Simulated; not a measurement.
# Si2F3: one candidate of a structure search, part 2 of 2

The task: take a trial cell of Si2F3 to zero force and stress.

DFT PBE, scalar-relativistic, plane waves, PAW.

**5. Relaxation on the finer mesh**

The end of the coarse run is made exact in the group found at a tolerance of 0.06 Å and reduced to its primitive cell.

File input.yaml:

```yaml
crystal:
  lattice:
    - [4.236893063, 0.0, 0.0]
    - [0.0, 4.236893063, 0.0]
    - [0.0, 0.0, 4.236893063]
  atoms:
    - { symbol: Si, position: [0.5, 0.5, 0.5], spin: 0.7 }
    - { symbol: Si, position: [0.0, 0.0, 0.0] }
    - { symbol: F, position: [0.5, 0.0, 0.0] }
    - { symbol: F, position: [0.0, 0.5, 0.0] }
    - { symbol: F, position: [0.0, 0.0, 0.5] }
basis:
  ecutwfc: 420
kpoints:
  mp_grid: { grid: [10, 10, 10] }
hamiltonian:
  xc: pbe
scf:
  occupations: { method: gaussian, width: 0.1 }
output:
  forces: true
  stress: true
  eigenvalues: true
  populations: true
magnetization:
  spin_polarized: true
relax:
  adjacent_minimum: "off"
  f_tol: 0.01
  max_steps: 80
  cell: { stress_tol: 0.05 }
```

The run is started by

```console
$ dft run input.yaml --threads 1 --pin off --max-ram 2560MiB --backend cpu --events-out ev --progress --plain --runs-dir out
```

Output (excerpt; [...] marks lines left out):

```text
Warning: RAYON_NUM_THREADS=1 ignored (pool sized by the plan → 1); use --threads N
[...]
Pseudopotentials: kind: paw
Pseudopotential: Si, paw, valence charge 4, recommended cutoff 420 eV (normal), Si.paw
Pseudopotential: F, paw, valence charge 7, recommended cutoff 420 eV (normal), F.paw
Functional definition: PBE
[...]
Crystal: 5 atoms, lattice volume = 76.058 Å³
Basis set: ecut = 420 eV, 1503 PW (Γ), exchange–correlation on 60×60×60 points (8 copies of the dense FFT grid, shifted against one another)
Bands: 20, of which v1, the nominal top of the filled ones, is band 15 counted from 1 (14 counted from 0)
Symmetry: 48 space group operations
Space group: Pm-3m (ITA 221), of the structure as read, at distance tolerance 4.2e-5 Å
Magnetic group: BNS 221.92 (UNI 1594), of the structure as read, at distance tolerance 4.2e-5 Å
k-points: 56 of 1000
[...]
Starting moments: Σ|m| = 0.7 μB on 1 of 5 sites
[...]
  F+E_penalty+E_count = -3692.83335674 eV   max|allowed force component| = 1.229e-30 eV/Å   (the final SCF, on the basis selected at the relaxed cell)
  cell:  # Å, volume = 76.4871 Å³
    - [4.244854334030032, 1.2839532962581572e-34, -3.209883240645393e-35]
    - [1.2839532962581572e-34, 4.244854334030032, 0.0]
    - [-3.209883240645393e-35, 0.0, 4.244854334030032]
  atoms:
    - { symbol: Si, position: [0.5, 0.5, 0.5] }
    - { symbol: Si, position: [3.3145134816620626e-37, 3.8472031481295864e-38, -2.6634483333862394e-38] }
    - { symbol: F, position: [0.5, 8.878161116752334e-39, -5.62283537070224e-38] }
    - { symbol: F, position: [2.1307586666538954e-37, 0.5, 1.775632222027814e-38] }
    - { symbol: F, position: [3.3145134817051188e-37, 2.3675096295685166e-38, 0.5] }
--- Löwdin populations: 5 sites ---
  site symbol       q [e]    m [muB]
     0     Si      3.4891     0.9398
     1     Si      3.0030     0.0774
     2      F      7.4518     0.0264
     3      F      7.4518     0.0264
     4      F      7.4518     0.0264
  spilling = 0.005254 (of n_electrons = 29.000000)
```

Run time: 85 s. Hardware: 1 thread of Intel Xeon at 2.50GHz (Skylake/Cascade Lake), shared host; peak memory 0.45 GiB.

The steps of the relaxation:

```
step  E - E(step 1) (eV/cell)  largest force component (eV/Å)  pressure (GPa)  volume (Å³)
   1                   0.0000                          0.0000            0.35        76.06
   2                   0.0004                          0.0000            0.13        76.33
   3                   0.0008                          0.0000            0.00        76.49
   4                  -0.0005                          0.0000            0.04        76.49
```

Step 1 is the start. Step 4 repeats the geometry before it on a plane-wave basis chosen anew for that cell, so its energy need not be comparable with the rows above.

|  | before | after | change |
| --- | --- | --- | --- |
| a (Å) | 4.237 | 4.245 | +0.2 % |
| b (Å) | 4.237 | 4.245 | +0.2 % |
| c (Å) | 4.237 | 4.245 | +0.2 % |
| volume (Å³/atom) | 15.21 | 15.30 | +0.6 % |
| shortest distance (Å) | 2.118 | 2.122 | +0.2 % |
| space group (0.01 Å) | Pm-3m | Pm-3m | same |

The run keeps the 48 symmetry operations of the start, so it could not have lowered the symmetry.

By site:

```
atom  moment in the atom's sphere (μB)  Löwdin electrons
 Si1                              0.58              3.49
 Si2                              0.03              3.00
  F3                              0.03              7.45
  F4                              0.03              7.45
  F5                              0.03              7.45
```

The Löwdin counts miss 0.15 of the 29 electrons, which the atomic orbitals do not span, so they are no charges.

**6. Summary of results**

This closing draws on all 2 parts. Changes of volume or cell count from the first structure of part 1.

| quantity | value |
| --- | --- |
| symmetry at the end (tolerance 0.05 Å) | space group Pm-3m (No. 221) |
| conventional cell | a = 4.245 Å, b = 4.245 Å, c = 4.245 Å, α = 90.00°, β = 90.00°, γ = 90.00° |
| volume | 15.30 Å³/atom |
| energy over the elements (uncorrected; H, N, O, F and Cl as molecules) | -0.89 eV/atom |
| gap on the mesh | none (metal) |
| total moment | 1.10 μB/cell |

What this shows: The space group Pm-3m (No. 221) is kept, and the volume per atom grows by 17.0 % from the first guess. It lies below the elements, which doesn't yet make it stable: competing phases were not computed in this session. No finished test with a distortion of lower symmetry is shown, so the end may be a saddle point. An odd count of electrons in a cell without spin polarisation forces a partly filled band, so those cells are metals by count; spin or a larger cell could change that. Other magnetic orders were not searched.
